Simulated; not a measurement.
# TiGa4Se: a trial structure relaxed

Aim: relax a trial structure of TiGa4Se and see where it ends.

Program: an electronic-structure code. Level of theory: DFT PBE, scalar-relativistic, plane waves, PAW. These are calculated values, not measurements.

## (1) The system as given

It takes space group F-43m (No. 216, cubic). The conventional cell has a = 7.940 Å, b = 7.940 Å, c = 7.940 Å, α = 90.00°, β = 90.00°, γ = 90.00°. Ti (site symmetry -43m) is surrounded by 12 Ga at 3.29 Å and 4 Se at 3.44 Å. Around Ga (site symmetry 3m) lie 6 Ga at 2.80 to 2.81 Å and 3 Ti at 3.29 Å and 3 Se at 3.29 Å. Se (site symmetry -43m) is surrounded by 12 Ga at 3.29 Å and 4 Ti at 3.44 Å.

Structure file:

```cif
data_structure
_symmetry_space_group_name_H-M 'F-43m'
_symmetry_Int_Tables_number 216
_cell_length_a 7.9402
_cell_length_b 7.9402
_cell_length_c 7.9402
_cell_angle_alpha 90.000
_cell_angle_beta 90.000
_cell_angle_gamma 90.000
_cell_volume 500.60
loop_
_atom_site_label
_atom_site_type_symbol
_atom_site_symmetry_multiplicity
_atom_site_Wyckoff_symbol
_atom_site_fract_x
_atom_site_fract_y
_atom_site_fract_z
_atom_site_occupancy
Ti1 Ti 4 b 0.50000 0.00000 0.00000 1
Ga1 Ga 16 e 0.12526 0.37474 0.37474 1
Se1 Se 4 d 0.25000 0.25000 0.75000 1
```

A structure generator made this guess: species swapped into a database cell of YScFe4 (F-43m, No. 216), with Se on the Y sites, Ti on the Sc sites and Ga on the Fe sites. Lengths come from tabulated atomic sizes and are only a guess.

## (2) The guess as it stands, on a coarse mesh

input.yaml

```yaml
crystal:
  lattice:
    - [0.0, 3.97008467, 3.97008467]
    - [3.97008467, 0.0, 3.97008467]
    - [3.97008467, 3.97008467, 0.0]
  atoms:
    - { symbol: Ti, position: [0.5, 0.5, 0.5], spin: 1.0 }
    - { symbol: Ga, position: [0.8747362, 0.3757914, 0.8747362] }
    - { symbol: Ga, position: [0.8747362, 0.8747362, 0.3757914] }
    - { symbol: Ga, position: [0.8747362, 0.8747362, 0.8747362] }
    - { symbol: Ga, position: [0.3757914, 0.8747362, 0.8747362] }
    - { symbol: Se, position: [0.25, 0.25, 0.25] }
basis:
  ecutwfc: 420
kpoints:
  mp_grid: { grid: [4, 4, 4] }
hamiltonian:
  xc: pbe
scf:
  occupations: { method: gaussian, width: 0.1 }
  lower_state_search: "off"
output:
  forces: true
  stress: true
  eigenvalues: true
  populations: true
magnetization:
  spin_polarized: true
```

Command:

```console
> dft run input.yaml --threads 1 --pin off --max-ram 2560MiB --backend cpu --events-out ev --progress --plain --runs-dir out
```

Log, cut to the lines that bear on the results:

```text
Warning: RAYON_NUM_THREADS=1 ignored (pool sized by the plan → 1); use --threads N
[...]
Pseudopotentials: kind: paw
Pseudopotential: Ti, paw, valence charge 12, recommended cutoff 420 eV (normal), Ti.paw
Pseudopotential: Ga, paw, valence charge 13, recommended cutoff 420 eV (normal), Ga.paw
Pseudopotential: Se, paw, valence charge 16, recommended cutoff 420 eV (normal), Se.paw
Functional definition: PBE
[...]
Crystal: 6 atoms, lattice volume = 125.150 Å³
Basis set: ecut = 420 eV, 2445 PW (Γ), exchange–correlation on 80×80×80 points (8 copies of the dense FFT grid, shifted against one another)
Bands: 49, of which v1, the nominal top of the filled ones, is band 40 counted from 1 (39 counted from 0)
[...]
  atom   3  Ga     0.14263084     0.14263084    -0.14263084
  atom   4  Ga    -0.14263084    -0.14263084    -0.14263084
  atom   5  Ga    -0.14263084     0.14263084     0.14263084
  atom   6  Se    -0.00000000     0.00000000    -0.00000000
[...]
--- Stress (GPa, compression-positive) ---
       -7.890390      -0.000000      -0.000000
        0.000000      -7.890390       0.000000
       -0.000000       0.000000      -7.890390
  P = ⅓ Tr σ = -7.8904 GPa (-78.904 kbar)
--- Band table (eV; the first three rows and the last of 16) ---
[...]
--- Löwdin populations: 6 sites ---
  site symbol       q [e]    m [muB]
     0     Ti     11.0708    -0.1345
     1     Ga     13.1533    -0.0016
     2     Ga     13.1533    -0.0016
     3     Ga     13.1533    -0.0016
     4     Ga     13.1533    -0.0016
     5     Se     16.1012    -0.0169
  spilling = 0.002688 (of n_electrons = 80.000000)
```

Run time: 52 s. Hardware: 1 thread of Arm Neoverse N1, shared host; peak memory 0.42 GiB.

Per atom:

```
atom  moment in the atom's sphere (μB)  Löwdin electrons
 Ti1                             -0.12             11.07
 Ga2                              0.00             13.15
 Ga3                              0.00             13.15
 Ga4                              0.00             13.15
 Ga5                              0.00             13.15
 Se6                             -0.01             16.10
```

The Löwdin counts miss 0.22 of the 80 electrons, which the atomic orbitals do not span, so they are no charges.

From the probe: pressure -7.9 GPa, largest force 0.25 eV/Å, gap on this mesh none (metal). A cheap, loose relaxation comes first.

[end of part 1 of 3]
